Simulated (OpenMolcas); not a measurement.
# Tc²⁺ among point charges: CASSCF and CASPT2 levels and susceptibility, part 2 of 2

Aim: the splitting of the states of Tc²⁺ in the field of 4 point charges, its lowest levels with spin-orbit coupling and its magnetic susceptibility.

OpenMolcas 26.06; ANO-RCC-VDZP, DKH2, active space 5 electrons in 5 orbitals (4d), orbitals: per spin and parity. Surroundings: 4 point charges of -1.6 e arranged as a tetrahedron (Td), 1.92 Å from the ion. The steps go on from the part before.

### Step 7. CASPT2: IPEA 0.25, imaginary shift 0.1 (closed shells correlated: 4s 4p)

a.inp

```
>>> COPY JOB001 $Project.JobIph
&CASPT2
Multistate=1 1
Frozen=14
IPEA=0.25
Imaginary=0.1
MaxIter=60
WThr=0.0 0.3 0.05
PrWF=0.5
NoMix
>>> COPY JOB002 $Project.JobIph
&CASPT2
Multistate=24 1 2 3 4 5 6 7 8 9 10 11 12 13 14 15 16 17 18 19 20 21 22
23 24
NoMult
Frozen=14
IPEA=0.25
Imaginary=0.1
MaxIter=60
WThr=0.0 0.3 0.05
PrWF=0.5
NoMix
>>> COPY JOB003 $Project.JobIph
&CASPT2
Multistate=75 1 2 3 4 5 6 7 8 9 10 11 12 13 14 15 16 17 18 19 20 21 22
23 24 25 26 27 28 29 30 31 32 33 34 35 36 37 38 39 40 41 42 43 44 45 46
47 48 49 50 51 52 53 54 55 56 57 58 59 60 61 62 63 64 65 66 67 68 69 70
71 72 73 74 75
NoMult
Frozen=14
IPEA=0.25
Imaginary=0.1
MaxIter=60
WThr=0.0 0.3 0.05
PrWF=0.5
NoMix
```

The log of the run:

```text
Orbital specifications:
      -----------------------

      Symmetry species                           1
                                                 a
      Frozen orbitals                           14
      Inactive orbitals                          4
      Active orbitals                            5
      Secondary orbitals                        20
      Deleted orbitals                           0
      Number of basis functions                 43
Type of calculation                        SS-CASPT2
      Fock operator                              state-specific
      IPEA shift                                 0.25
      Real shift                                 0.00
      Imaginary shift                            0.10
      The input orbitals will be transformed to quasi-canonical
Reference energy:       -4285.3435619943
      E2 (Non-variational):      -0.2517267605
      Shift correction:          -0.0002696313
      E2 (Variational):          -0.2519963918
      Total energy:           -4285.5955583861
      Residual norm:              0.0000000422
      Reference weight:           0.93611
      Contributions to the CASPT2 correlation energy
      Active & Virtual Only:         -0.0576374588
      One Inactive Excited:          -0.1212914942
      Two Inactive Excited:          -0.0727978075
::    CASPT2 Root  1     Total energy:  -4285.59555839
Orbital specifications:
      -----------------------

      Symmetry species                           1
                                                 a
      Frozen orbitals                           14
      Inactive orbitals                          4
      Active orbitals                            5
      Secondary orbitals                        20
      Deleted orbitals                           0
      Number of basis functions                 43
Type of calculation                        SS-CASPT2
      Fock operator                              state-specific
      IPEA shift                                 0.25
      Real shift                                 0.00
      Imaginary shift                            0.10
      The input orbitals will be transformed to quasi-canonical
Reference energy:       -4285.2461979945
      E2 (Non-variational):      -0.2615094657
      Shift correction:          -0.0003836545
      E2 (Variational):          -0.2618931202
      Total energy:           -4285.5080911147
      Residual norm:              0.0000005949
      Reference weight:           0.93123
      Contributions to the CASPT2 correlation energy
      Active & Virtual Only:         -0.0644976075
      One Inactive Excited:          -0.1223796603
      Two Inactive Excited:          -0.0746321979
Reference energy:       -4285.2461979945
      E2 (Non-variational):      -0.2618553221
      Shift correction:          -0.0003972785
      E2 (Variational):          -0.2622526006
      Total energy:           -4285.5084505950
      Residual norm:              0.0000005726
      Reference weight:           0.93077
      Contributions to the CASPT2 correlation energy
      Active & Virtual Only:         -0.0647367557
      One Inactive Excited:          -0.1224607369
      Two Inactive Excited:          -0.0746578295
::    CASPT2 Root  1     Total energy:  -4285.50809111
::    CASPT2 Root  2     Total energy:  -4285.50845060
::    CASPT2 Root  3     Total energy:  -4285.50724578
::    CASPT2 Root  4     Total energy:  -4285.50645659
::    CASPT2 Root  5     Total energy:  -4285.50658898
::    CASPT2 Root  6     Total energy:  -4285.50651127
::    CASPT2 Root  7     Total energy:  -4285.50222151
::    CASPT2 Root  8     Total energy:  -4285.50294939
::    CASPT2 Root  9     Total energy:  -4285.50295293
::    CASPT2 Root 10     Total energy:  -4285.49111751
::    CASPT2 Root 11     Total energy:  -4285.49111290
::    CASPT2 Root 12     Total energy:  -4285.49085681
::    CASPT2 Root 13     Total energy:  -4285.48306387
::    CASPT2 Root 14     Total energy:  -4285.48218303
::    CASPT2 Root 15     Total energy:  -4285.48305171
::    CASPT2 Root 16     Total energy:  -4285.48590918
::    CASPT2 Root 17     Total energy:  -4285.48593168
::    CASPT2 Root 18     Total energy:  -4285.44923083
::    CASPT2 Root 19     Total energy:  -4285.44861906
::    CASPT2 Root 20     Total energy:  -4285.44944175
::    CASPT2 Root 21     Total energy:  -4285.44408017
::    CASPT2 Root 22     Total energy:  -4285.44301821
::    CASPT2 Root 23     Total energy:  -4285.44296339
::    CASPT2 Root 24     Total energy:  -4285.44301195
Orbital specifications:
      -----------------------

      Symmetry species                           1
                                                 a
      Frozen orbitals                           14
      Inactive orbitals                          4
      Active orbitals                            5
      Secondary orbitals                        20
      Deleted orbitals                           0
      Number of basis functions                 43
Type of calculation                        SS-CASPT2
      Fock operator                              state-specific
      IPEA shift                                 0.25
      Real shift                                 0.00
      Imaginary shift                            0.10
      The input orbitals will be transformed to quasi-canonical
Reference energy:       -4285.2061232020
      E2 (Non-variational):      -0.2597889547
      Shift correction:          -0.0002599140
      E2 (Variational):          -0.2600488687
      Total energy:           -4285.4661720707
      Residual norm:              0.0000001342
      Reference weight:           0.93565
      Contributions to the CASPT2 correlation energy
      Active & Virtual Only:         -0.0621041217
      One Inactive Excited:          -0.1250241127
      Two Inactive Excited:          -0.0726607203
Reference energy:       -4285.2061232019
      E2 (Non-variational):      -0.2600958690
      Shift correction:          -0.0002636151
      E2 (Variational):          -0.2603594841
      Total energy:           -4285.4664826860
      Residual norm:              0.0000002199
      Reference weight:           0.93531
      Contributions to the CASPT2 correlation energy
      Active & Virtual Only:         -0.0623490014
      One Inactive Excited:          -0.1250238795
      Two Inactive Excited:          -0.0727229881
::    CASPT2 Root  1     Total energy:  -4285.46617207
::    CASPT2 Root  2     Total energy:  -4285.46648269
::    CASPT2 Root  3     Total energy:  -4285.46625132
::    CASPT2 Root  4     Total energy:  -4285.46710270
::    CASPT2 Root  5     Total energy:  -4285.46362938
::    CASPT2 Root  6     Total energy:  -4285.46264357
::    CASPT2 Root  7     Total energy:  -4285.46360377
::    CASPT2 Root  8     Total energy:  -4285.46281031
::    CASPT2 Root  9     Total energy:  -4285.46264457
::    CASPT2 Root 10     Total energy:  -4285.46249282
::    CASPT2 Root 11     Total energy:  -4285.46229965
::    CASPT2 Root 12     Total energy:  -4285.46207258
::    CASPT2 Root 13     Total energy:  -4285.45927906
::    CASPT2 Root 14     Total energy:  -4285.45777352
::    CASPT2 Root 15     Total energy:  -4285.45641612
::    CASPT2 Root 16     Total energy:  -4285.45642329
::    CASPT2 Root 17     Total energy:  -4285.45227255
::    CASPT2 Root 18     Total energy:  -4285.45258336
::    CASPT2 Root 19     Total energy:  -4285.44626000
::    CASPT2 Root 20     Total energy:  -4285.44627061
::    CASPT2 Root 21     Total energy:  -4285.44627837
::    CASPT2 Root 22     Total energy:  -4285.44163268
::    CASPT2 Root 23     Total energy:  -4285.44113707
::    CASPT2 Root 24     Total energy:  -4285.44187894
::    CASPT2 Root 25     Total energy:  -4285.44189603
::    CASPT2 Root 26     Total energy:  -4285.43561312
::    CASPT2 Root 27     Total energy:  -4285.43497588
::    CASPT2 Root 28     Total energy:  -4285.43498170
::    CASPT2 Root 29     Total energy:  -4285.43461548
::    CASPT2 Root 30     Total energy:  -4285.43149403
```

This run: 9.1 s of run time, 1 thread of Intel Xeon 6975P-C (Granite Rapids), shared host.

SS-CASPT2: lowest energy less the reference's lowest, -0.2520 hartree; reference weights 0.911 to 0.936.

States without spin-orbit coupling:

```
state  degeneracy  E (cm-1)  free-ion L (%)
  6A1           1         0         S (100)
  4T1           3     19232          G (77)
  4T2           3     19542          G (98)
   4E           2     20325         G (100)
  4A1           1     20485         G (100)
  4T2           3     22942          D (95)
   4E           2     24063         D (100)
  4T1           3     24755          P (77)
  2A2           1     28193          I (77)
  2T2           3     28368          I (62)
  2T1           3     29029          I (85)
  2T2           3     29170          I (92)
   2E           2     29272          I (86)
  2A1           1     29910         I (100)
  2T2           3     30438          D (48)
   2E           2     31413          D (62)
  4T1           3     32145          F (99)
  2T1           3     32765          F (68)
  4A2           1     33246         F (100)
  4T2           3     33483          F (93)
  2T2           3     33782          G (44)
  2A2           1     33783          F (77)
  2T1           3     35197          H (77)
  2A1           1     35323          G (96)
```

With spin-orbit coupling:

```json
{"E (cm-1)": "0", "Degeneracy": "2", "Label": "Γ7", "2S+1": "6", "g": "3.33 3.33 3.33"}
{"E (cm-1)": "0", "Degeneracy": "4", "Label": "Γ8", "2S+1": "6", "g": ""}
{"E (cm-1)": "19060", "Degeneracy": "4", "Label": "Γ8", "2S+1": "4", "g": ""}
{"E (cm-1)": "19140", "Degeneracy": "2", "Label": "Γ7", "2S+1": "4", "g": "2.43 2.43 2.43"}
{"E (cm-1)": "19170", "Degeneracy": "2", "Label": "Γ6", "2S+1": "4", "g": "2.48 2.48 2.48"}
{"E (cm-1)": "19190", "Degeneracy": "4", "Label": "Γ8", "2S+1": "4", "g": ""}
{"E (cm-1)": "19440", "Degeneracy": "2", "Label": "Γ6", "2S+1": "4", "g": "2.76 2.76 2.76"}
{"E (cm-1)": "19450", "Degeneracy": "4", "Label": "Γ8", "2S+1": "4", "g": ""}
{"E (cm-1)": "19610", "Degeneracy": "4", "Label": "Γ8", "2S+1": "4", "g": ""}
{"E (cm-1)": "19620", "Degeneracy": "2", "Label": "Γ7", "2S+1": "4", "g": "1.48 1.48 1.48"}
{"E (cm-1)": "20310", "Degeneracy": "2", "Label": "Γ7", "2S+1": "4", "g": "1.69 1.69 1.69"}
{"E (cm-1)": "20320", "Degeneracy": "4", "Label": "Γ8", "2S+1": "4", "g": ""}
{"E (cm-1)": "20340", "Degeneracy": "2", "Label": "Γ6", "2S+1": "4", "g": "2.29 2.29 2.29"}
{"E (cm-1)": "20490", "Degeneracy": "4", "Label": "Γ8", "2S+1": "4", "g": ""}
{"E (cm-1)": "22420", "Degeneracy": "2", "Label": "Γ7", "2S+1": "4", "g": "3.17 3.17 3.17"}
{"E (cm-1)": "22550", "Degeneracy": "4", "Label": "Γ8", "2S+1": "4", "g": ""}
{"E (cm-1)": "22800", "Degeneracy": "4", "Label": "Γ8", "2S+1": "4", "g": ""}
{"E (cm-1)": "23130", "Degeneracy": "2", "Label": "Γ6", "2S+1": "4", "g": "0.58 0.58 0.58"}
{"E (cm-1)": "23390", "Degeneracy": "2", "Label": "Γ7", "2S+1": "4", "g": "1.18 1.18 1.18"}
{"E (cm-1)": "23770", "Degeneracy": "4", "Label": "Γ8", "2S+1": "4", "g": ""}
{"E (cm-1)": "24060", "Degeneracy": "2", "Label": "Γ6", "2S+1": "4", "g": "2.38 2.38 2.38"}
{"E (cm-1)": "24910", "Degeneracy": "2", "Label": "Γ6", "2S+1": "4", "g": "2.34 2.34 2.34"}
{"E (cm-1)": "25180", "Degeneracy": "4", "Label": "Γ8", "2S+1": "4", "g": ""}
{"E (cm-1)": "25280", "Degeneracy": "4", "Label": "Γ8", "2S+1": "4", "g": ""}
```

Powder χT (cm³ K/mol): 4.37 at 2 K, 4.38 at 5 K, 4.38 at 10 K, 4.38 at 20 K, 4.38 at 50 K, 4.38 at 100 K, 4.38 at 150 K, 4.38 at 200 K, 4.38 at 250 K, 4.38 at 300 K.

A ligand-field fit to the states below 45000 cm-1 gives 10Dq = -2784 cm-1, B = 551 cm-1 and C = 2882 cm-1 (C/B = 5.23), with a deviation of 533 cm-1.

### Step 8. The methods side by side

A. CASSCF
B. SS-CASPT2, IPEA 0.25, imaginary shift 0.1 (closed shells correlated: 4s 4p)

```
method  ground state  first gap with spin-orbit (cm-1)  χT at 300 K
     A           6A1                               0.1         4.38
     B           6A1                               0.1         4.38
```

### Step 9. Outcome

This closing draws on all 2 parts.

| quantity | value |
| --- | --- |
| method | SS-CASPT2, IPEA 0.25, imaginary shift 0.1 (closed shells correlated: 4s 4p) |
| spin-free ground state | 6A1, 1-fold in its orbital part |
| lowest level | 2-fold Γ7, g = 3.33, 3.33, 3.33 |
| next level | 0.1 cm⁻¹ |
| χT at 300 K | 4.38 cm³ K/mol |
| effective moment at 300 K | 5.92 μB |

Cost by method:

```
                                              method  time of its own steps  time with the reference
                                           A. CASSCF                   32 s                     32 s
B. SS-CASPT2, IPEA 0.25, imaginary shift 0.1, +4s 4p                  9.1 s                     41 s
```

Times are of one thread on a shared host.

What this shows: The spin-free ground state (6A1) comes to 100 % from free-ion S terms and keeps the highest spin of the shell. χT at 300 K is 4.38, against 4.39 cm³ K/mol for the spin alone, as a half-filled shell (L = 0) has no orbital moment. An active space of the d shell alone favours high spin; real ions in strong fields can be low spin. A ligand-field fit to the states below 45000 cm-1 gives 10Dq = -2784 cm-1, B = 551 cm-1 and C = 2882 cm-1 (C/B = 5.23), with a deviation of 533 cm-1. CASPT2 does not keep the components of a term degenerate, and the means are used. The field of point charges can differ much from that of real complexes. This is an electrostatic model: the charges have no orbitals.
